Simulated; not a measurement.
# C12H8O: single points with varied inputs, part 2 of 2

Gaussian basis; the settings change from run to run.

### 7 wPBEh/def2-TZVPP

Set apart from the defaults: charge +1, multiplicity 2, atoms shaken by 0.03 Å, finite nuclei, high accuracy.

The input, in.yaml:

```yaml
crystal:
  periodic: [false, false, false]
  atoms:
    - {symbol: C, position_ang: [-3.031058, -1.388994, -0.768485]}
    - {symbol: C, position_ang: [-2.060268, -2.399535, -0.521740]}
    - {symbol: C, position_ang: [-0.752034, -2.059001, -0.181938]}
    - {symbol: C, position_ang: [-0.414188, -0.637502, -0.083485]}
    - {symbol: C, position_ang: [-1.397857, 0.251365, -0.311969]}
    - {symbol: C, position_ang: [-2.658717, -0.039766, -0.699428]}
    - {symbol: O, position_ang: [-0.895270, 1.574935, -0.240060]}
    - {symbol: C, position_ang: [0.382325, 1.354121, 0.144727]}
    - {symbol: C, position_ang: [1.326693, 2.506144, 0.342310]}
    - {symbol: C, position_ang: [2.540733, 2.103683, 0.621553]}
    - {symbol: C, position_ang: [3.037611, 0.754817, 0.788200]}
    - {symbol: C, position_ang: [2.125483, -0.281862, 0.558513]}
    - {symbol: C, position_ang: [0.762035, 0.024471, 0.237164]}
    - {symbol: H, position_ang: [-4.039814, -1.787853, -1.015350]}
    - {symbol: H, position_ang: [-2.347684, -3.453131, -0.559332]}
    - {symbol: H, position_ang: [-0.011665, -2.798055, -0.079945]}
    - {symbol: H, position_ang: [-3.469793, 0.650408, -0.891506]}
    - {symbol: H, position_ang: [0.964407, 3.476373, 0.258088]}
    - {symbol: H, position_ang: [3.305983, 2.938047, 0.814400]}
    - {symbol: H, position_ang: [4.041655, 0.567153, 1.050737]}
    - {symbol: H, position_ang: [2.446199, -1.277035, 0.611169]}
basis:
  gaussian: {orbitals: def2-TZVPP, nuclear_model: gaussian}
total_charge: 1
magnetization: {spin_polarized: true, initial_magnetization: 1}
hamiltonian: {xc: {name: wPBEh}}
accuracy: high
output: {forces: true}
```

Launch:

```
dft run in.yaml --threads 4 --pin off --events-out ev --progress --plain --max-ram 66560MiB --backend cuda --devices 0, --max-vram 37GiB
```

The log of the run:

```text
Functional definition: wPBEh
  name "wPBEh"
  cite "Heyd, Scuseria & Ernzerhof, J. Chem. Phys. 118, 8207 (2003) doi:10.1063/1.1564060"
  cite "Krukau, Vydrov, Izmaylov & Scuseria, J. Chem. Phys. 125, 224106 (2006) doi:10.1063/1.2404663"
  cite "Heyd & Scuseria, J. Chem. Phys. 120, 7274 (2004) doi:10.1063/1.1668634"
  cite "Ernzerhof & Perdew, J. Chem. Phys. 109, 3313 (1998) doi:10.1063/1.476928"
  cite "Perdew, Burke & Ernzerhof, Phys. Rev. Lett. 77, 3865 (1996) doi:10.1103/PhysRevLett.77.3865"
  parent pbe
  parameter a = 0.25
  parameter omega = 0.11/bohr
  exchange = wpbe_x - a*pbe_x_sr(omega) + a*exact_x_sr(omega)
  correlation = pbe_c
9291 factors; integrals over basis functions are off by at most 2.5e-7 eV
170 factors; integrals over basis functions are off by at most 2.1e-9 eV
mean field evaluation 1: about -14583.9780 eV, gradient 6.1e1 eV
mean field evaluation 2: about -14579.8322 eV, gradient 6.6e1 eV
mean field evaluation 4: about -14601.4865 eV, gradient 9.1e0 eV
mean field evaluation 8: about -14601.8862 eV, gradient 5.9e-1 eV
mean field evaluation 16: about -14602.0664 eV, gradient 1.9e-2 eV
mean field evaluation 32: about -14602.0664 eV, gradient 5.0e-5 eV
mean field -14602.06638441 eV, -536.6160419909 hartree, gradient 6.7e-8 eV, S^2 0.775597; 3 other end points of the search recorded, 0 dependent functions left out
the calculation of the forces begins
reference -14602.06638968 eV, -536.6160421846 hartree; 44, 43 occupied and 471, 472 virtual orbitals, 9291 factors
Total energy: -14602.06638968 eV, -536.6160421846 hartree
Atom 0 at    -3.031058    -1.388994    -0.768485 Å, force     0.703558    -2.028472     0.138900 eV/Å
Atom 1 at    -2.060268    -2.399535    -0.521740 Å, force     0.294699     0.438187     0.330860 eV/Å
Atom 2 at    -0.752034    -2.059001    -0.181938 Å, force    -1.312822     1.909154    -0.587172 eV/Å
Atom 3 at    -0.414188    -0.637502    -0.083485 Å, force     0.466259    -4.861209     0.359203 eV/Å
Atom 4 at    -1.397857     0.251365    -0.311969 Å, force    -1.213457     2.930303    -1.007563 eV/Å
Atom 5 at    -2.658717    -0.039766    -0.699428 Å, force    -1.877535    -0.396497    -0.043833 eV/Å
Atom 6 at    -0.895270     1.574935    -0.240060 Å, force     1.053527    -1.700482     0.888080 eV/Å
Atom 7 at     0.382325     1.354121     0.144727 Å, force     0.715792     5.425190    -0.376035 eV/Å
Atom 8 at     1.326693     2.506144     0.342310 Å, force    -3.906103    -4.146769    -0.784094 eV/Å
Atom 9 at     2.540733     2.103683     0.621553 Å, force     4.814852     1.599407     1.514916 eV/Å
Atom 10 at     3.037611     0.754817     0.788200 Å, force    -3.516995    -0.560921    -1.067556 eV/Å
Atom 11 at     2.125483    -0.281862     0.558513 Å, force     0.047196     1.751370     0.102256 eV/Å
Atom 12 at     0.762035     0.024471     0.237164 Å, force     1.757251    -0.259591     0.330446 eV/Å
Atom 13 at    -4.039814    -1.787853    -1.015350 Å, force     0.686527     0.995028     0.129184 eV/Å
Atom 14 at    -2.347684    -3.453131    -0.559332 Å, force     0.102145     0.381662    -0.112077 eV/Å
Atom 15 at    -0.011665    -2.798055    -0.079945 Å, force     0.841462    -0.803987     0.333367 eV/Å
Atom 16 at    -3.469793     0.650408    -0.891506 Å, force     0.478753     0.577291     0.007240 eV/Å
Atom 17 at     0.964407     3.476373     0.258088 Å, force    -0.339995     1.590537    -0.137761 eV/Å
Atom 18 at     3.305983     2.938047     0.814400 Å, force    -1.049041    -1.352883    -0.358104 eV/Å
Atom 19 at     4.041655     0.567153     1.050737 Å, force     0.926351    -0.138176     0.200464 eV/Å
Atom 20 at     2.446199    -1.277035     0.611169 Å, force     0.327574    -1.349143     0.139279 eV/Å
Dipole moment:     0.077820    -0.235362     0.023970 e Å
```

Run time: 32 s. Hardware: 1 × H100 (card shared with other runs) with 4 threads of AMD EPYC 7R13, shared host; peak host memory 2.4 GiB.

Largest force 5.750 eV/Å, ⟨S²⟩ 0.776.

### 8 PBEsol/cc-pVDZ

Set apart from the defaults: D3(BJ) with three-body dispersion, relativity set to scalar.

The input, in.yaml:

```yaml
crystal:
  periodic: [false, false, false]
  atoms:
    - {symbol: C, position_ang: [-2.994315, -1.417912, -0.780372]}
    - {symbol: C, position_ang: [-2.029982, -2.396484, -0.532925]}
    - {symbol: C, position_ang: [-0.733052, -2.051075, -0.194130]}
    - {symbol: C, position_ang: [-0.407176, -0.702464, -0.104507]}
    - {symbol: C, position_ang: [-1.393905, 0.255545, -0.357875]}
    - {symbol: C, position_ang: [-2.691614, -0.067307, -0.696737]}
    - {symbol: O, position_ang: [-0.910247, 1.523666, -0.227533]}
    - {symbol: C, position_ang: [0.403405, 1.393792, 0.113776]}
    - {symbol: C, position_ang: [1.270556, 2.441944, 0.342982]}
    - {symbol: C, position_ang: [2.573352, 2.108105, 0.680671]}
    - {symbol: C, position_ang: [2.980458, 0.776647, 0.781942]}
    - {symbol: C, position_ang: [2.094192, -0.260572, 0.547794]}
    - {symbol: C, position_ang: [0.782614, 0.051038, 0.207720]}
    - {symbol: H, position_ang: [-4.001558, -1.718824, -1.043589]}
    - {symbol: H, position_ang: [-2.304196, -3.442000, -0.608047]}
    - {symbol: H, position_ang: [0.010729, -2.815978, -0.003314]}
    - {symbol: H, position_ang: [-3.430842, 0.700499, -0.886366]}
    - {symbol: H, position_ang: [0.943244, 3.470612, 0.261422]}
    - {symbol: H, position_ang: [3.289841, 2.898837, 0.869762]}
    - {symbol: H, position_ang: [4.007052, 0.554943, 1.048201]}
    - {symbol: H, position_ang: [2.416944, -1.292112, 0.628124]}
basis:
  gaussian: {orbitals: cc-pVDZ}
hamiltonian: {xc: {name: PBEsol}, dispersion: d3bjatm, pseudopotentials: {relativity: scalar}}
```

Launch:

```
dft run in.yaml --threads 4 --pin off --events-out ev --progress --plain --max-ram 66560MiB --backend cpu
```

The log of the run:

```text
Functional definition: PBEsol
  name "PBEsol"
  cite "Perdew et al., Phys. Rev. Lett. 100, 136406 (2008) doi:10.1103/PhysRevLett.100.136406"
  cite "Perdew, Burke & Ernzerhof, Phys. Rev. Lett. 77, 3865 (1996) doi:10.1103/PhysRevLett.77.3865"
  parent pbesol
  exchange = pbesol_x
  correlation = pbesol_c
2759 factors; their error is unknown
mean field evaluation 1: about -14533.8022 eV, gradient 7.7e1 eV
mean field evaluation 2: about -14519.0119 eV, gradient 1.1e2 eV
mean field evaluation 4: about -14550.2221 eV, gradient 1.1e1 eV
mean field evaluation 8: about -14550.5425 eV, gradient 3.7e-1 eV
mean field evaluation 16: about -14550.4158 eV, gradient 5.8e-3 eV
mean field -14550.41580712 eV, -534.7179182857 hartree, gradient 7.6e-5 eV, S^2 0.000000; 0 other end points of the search recorded, 0 dependent functions left out
reference -14550.41584816 eV, -534.7179197937 hartree; 44, 44 occupied and 178, 178 virtual orbitals, 2759 factors
Total energy: -14550.71150601 eV, -534.7287850193 hartree
Relativity: scalar
```

Run time: 3.1 s. Hardware: 4 threads of AMD EPYC 7R13, shared host.

### 9 wB97/def2-SVP

Options: atoms shaken by 0.15 Å, density fitting with def2-universal-jkfit.

The input, in.yaml:

```yaml
crystal:
  periodic: [false, false, false]
  atoms:
    - {symbol: C, position_ang: [-3.234299, -1.428438, -0.589972]}
    - {symbol: C, position_ang: [-1.980342, -2.301388, -0.575901]}
    - {symbol: C, position_ang: [-0.535025, -2.285288, -0.330640]}
    - {symbol: C, position_ang: [-0.368732, -0.708868, -0.055520]}
    - {symbol: C, position_ang: [-1.441402, 0.146389, -0.174393]}
    - {symbol: C, position_ang: [-2.822104, -0.038830, -0.783481]}
    - {symbol: O, position_ang: [-0.444032, 1.531175, -0.186185]}
    - {symbol: C, position_ang: [0.486975, 1.364343, -0.145671]}
    - {symbol: C, position_ang: [1.523322, 2.575997, 0.453490]}
    - {symbol: C, position_ang: [2.571545, 2.122448, 0.545191]}
    - {symbol: C, position_ang: [2.924872, 0.832423, 0.596240]}
    - {symbol: C, position_ang: [1.817922, -0.131754, 0.484112]}
    - {symbol: C, position_ang: [0.857760, -0.110589, 0.265702]}
    - {symbol: H, position_ang: [-3.967479, -1.781189, -0.896992]}
    - {symbol: H, position_ang: [-2.176324, -3.525891, -0.718017]}
    - {symbol: H, position_ang: [0.168747, -2.826470, 0.063172]}
    - {symbol: H, position_ang: [-3.532169, 0.773501, -0.907478]}
    - {symbol: H, position_ang: [1.213879, 3.365712, 0.381263]}
    - {symbol: H, position_ang: [3.383565, 2.937217, 0.830139]}
    - {symbol: H, position_ang: [3.876891, 0.523461, 1.158269]}
    - {symbol: H, position_ang: [2.341007, -1.435098, 0.840282]}
basis:
  gaussian: {orbitals: def2-SVP, fitting: {mean_field: def2-universal-jkfit}}
hamiltonian: {xc: {name: wB97}}
```

Launched as before.

The log of the run:

```text
Functional definition: wB97
  name "wB97"
  cite "Chai & Head-Gordon, J. Chem. Phys. 128, 084106 (2008) doi:10.1063/1.2834918"
  cite "Becke, J. Chem. Phys. 107, 8554 (1997) doi:10.1063/1.475007"
  parameter omega = 0.4/bohr
  parameter cx1 = 1.13116
  parameter cx2 = -2.74915
  parameter cx3 = 12.0900
  parameter cx4 = -5.71642
  parameter css1 = -2.55352
  parameter css2 = 11.8926
  parameter css3 = -26.9452
  parameter css4 = 17.0927
  parameter cos1 = 3.99051
  parameter cos2 = -17.0066
  parameter cos3 = 1.07292
  parameter cos4 = 8.88211
  # The coefficients of nought are those of the uniform gas.
  exchange = spin_sum(e_x_unif_sr(omega)*poly(b97_u_x, 1, cx1, cx2, cx3, cx4)) + exact_x_lr(omega)
  correlation = spin_sum(e_c_pw_same_spin*poly(b97_u_same, 1, css1, css2, css3, css4))
      + integral(e_c_pw_opposite_spin*poly(b97_u_opposite, 1, cos1, cos2, cos3, cos4))
1121 factors; integrals over basis functions are off by at most 3.4e-1 eV
1121 factors; integrals over basis functions are off by at most 1.3e-6 eV
mean field evaluation 1: about -14565.9729 eV, gradient 6.3e1 eV
mean field evaluation 2: about -14564.2822 eV, gradient 7.0e1 eV
mean field evaluation 4: about -14576.3019 eV, gradient 4.7e0 eV
mean field evaluation 8: about -14576.3772 eV, gradient 2.5e-1 eV
mean field evaluation 16: about -14576.3779 eV, gradient 8.2e-4 eV
mean field -14576.37794835 eV, -535.6720093779 hartree, gradient 5.9e-5 eV, S^2 0.000000; 0 other end points of the search recorded, 0 dependent functions left out
reference -14576.37793605 eV, -535.6720089259 hartree; 44, 44 occupied and 178, 178 virtual orbitals, 1121 factors
Total energy: -14576.37793605 eV, -535.6720089259 hartree
```

It took 8 s on 4 threads of AMD EPYC 7R13, shared host.

### 10 wPBEh/def2-mTZVPP

This run has high accuracy.

The input, in.yaml:

```yaml
crystal:
  periodic: [false, false, false]
  atoms:
    - {symbol: C, position_ang: [-2.994315, -1.417912, -0.780372]}
    - {symbol: C, position_ang: [-2.029982, -2.396484, -0.532925]}
    - {symbol: C, position_ang: [-0.733052, -2.051075, -0.194130]}
    - {symbol: C, position_ang: [-0.407176, -0.702464, -0.104507]}
    - {symbol: C, position_ang: [-1.393905, 0.255545, -0.357875]}
    - {symbol: C, position_ang: [-2.691614, -0.067307, -0.696737]}
    - {symbol: O, position_ang: [-0.910247, 1.523666, -0.227533]}
    - {symbol: C, position_ang: [0.403405, 1.393792, 0.113776]}
    - {symbol: C, position_ang: [1.270556, 2.441944, 0.342982]}
    - {symbol: C, position_ang: [2.573352, 2.108105, 0.680671]}
    - {symbol: C, position_ang: [2.980458, 0.776647, 0.781942]}
    - {symbol: C, position_ang: [2.094192, -0.260572, 0.547794]}
    - {symbol: C, position_ang: [0.782614, 0.051038, 0.207720]}
    - {symbol: H, position_ang: [-4.001558, -1.718824, -1.043589]}
    - {symbol: H, position_ang: [-2.304196, -3.442000, -0.608047]}
    - {symbol: H, position_ang: [0.010729, -2.815978, -0.003314]}
    - {symbol: H, position_ang: [-3.430842, 0.700499, -0.886366]}
    - {symbol: H, position_ang: [0.943244, 3.470612, 0.261422]}
    - {symbol: H, position_ang: [3.289841, 2.898837, 0.869762]}
    - {symbol: H, position_ang: [4.007052, 0.554943, 1.048201]}
    - {symbol: H, position_ang: [2.416944, -1.292112, 0.628124]}
basis:
  gaussian: {orbitals: def2-mTZVPP}
hamiltonian: {xc: {name: wPBEh}}
accuracy: high
```

Launch:

```
dft run in.yaml --threads 4 --pin off --events-out ev --progress --plain --max-ram 66560MiB --backend cuda --devices 0, --max-vram 37GiB
```

The log of the run:

```text
Functional definition: wPBEh
  name "wPBEh"
  cite "Heyd, Scuseria & Ernzerhof, J. Chem. Phys. 118, 8207 (2003) doi:10.1063/1.1564060"
  cite "Krukau, Vydrov, Izmaylov & Scuseria, J. Chem. Phys. 125, 224106 (2006) doi:10.1063/1.2404663"
  cite "Heyd & Scuseria, J. Chem. Phys. 120, 7274 (2004) doi:10.1063/1.1668634"
  cite "Ernzerhof & Perdew, J. Chem. Phys. 109, 3313 (1998) doi:10.1063/1.476928"
  cite "Perdew, Burke & Ernzerhof, Phys. Rev. Lett. 77, 3865 (1996) doi:10.1103/PhysRevLett.77.3865"
  parent pbe
  parameter a = 0.25
  parameter omega = 0.11/bohr
  exchange = wpbe_x - a*pbe_x_sr(omega) + a*exact_x_sr(omega)
  correlation = pbe_c
6392 factors; integrals over basis functions are off by at most 1.1e-7 eV
167 factors; integrals over basis functions are off by at most 2.4e-9 eV
mean field evaluation 1: about -14593.7386 eV, gradient 8.1e1 eV
mean field evaluation 2: about -14589.2421 eV, gradient 9.0e1 eV
mean field evaluation 4: about -14609.3584 eV, gradient 1.0e1 eV
mean field evaluation 8: about -14610.2415 eV, gradient 1.6e0 eV
mean field evaluation 16: about -14610.2479 eV, gradient 3.1e-4 eV
mean field -14610.24785111 eV, -536.9167053467 hartree, gradient 7.3e-8 eV, S^2 0.000000; 0 other end points of the search recorded, 0 dependent functions left out
reference -14610.24785576 eV, -536.9167055175 hartree; 44, 44 occupied and 248, 248 virtual orbitals, 6392 factors
Total energy: -14610.24785576 eV, -536.9167055175 hartree
```

It took 12 s on 1 × H100 (card shared with other runs) with 4 threads of AMD EPYC 7R13, shared host.

### 11 The runs in one table

```csv
level,charge,multiplicity,geometry,functions,energy (eV),time
wB97M-V/def2-TZVPD,0,1,"relaxed, point charge",556,-14621.867,16 s
B2PLYP/def2-SVP,0,1,relaxed,222,-14595.487,18 s
PBE-QIDH/aug-cc-pVDZ,0,1,relaxed,371,-14600.824,12 s
wPBEh/cc-pVDZ,0,1,relaxed,222,-14606.962,6 s
CCSD/ANO-RCC-VTZP,0,1,relaxed,502,-14599.147,46 s
wPBEh/def2-TZVPP,1,2,shaken,515,-14602.066,32 s
PBEsol/cc-pVDZ,0,1,relaxed,222,-14550.712,3.1 s
wB97/def2-SVP,0,1,shaken,222,-14576.378,8 s
wPBEh/def2-mTZVPP,0,1,relaxed,292,-14610.248,12 s
```

### 12 What came out

What follows sums up all 2 parts.

```
                                         quantity                    value
                                             runs                        9
                                         quickest    PBEsol/cc-pVDZ, 3.1 s
                                          slowest  CCSD/ANO-RCC-VTZP, 46 s
spread of total energies, same state and geometry                  59.5 eV
                  dipole, same state and geometry           0.58 to 0.66 D
```

Run time spans a factor of 15, from PBEsol/cc-pVDZ to CCSD/ANO-RCC-VTZP. The jobs differ in tasks and options as well as level. Total energies at one charge and spin differ by 60 eV between levels, so only differences within one level mean anything. At the PBE0-D4/def2-TZVP geometry and in the same state, runs without warnings or point charges leave forces up to 0.36 eV/Å (B2PLYP/def2-SVP). At that geometry and state the dipole changes by 12 % between the lowest and highest value.
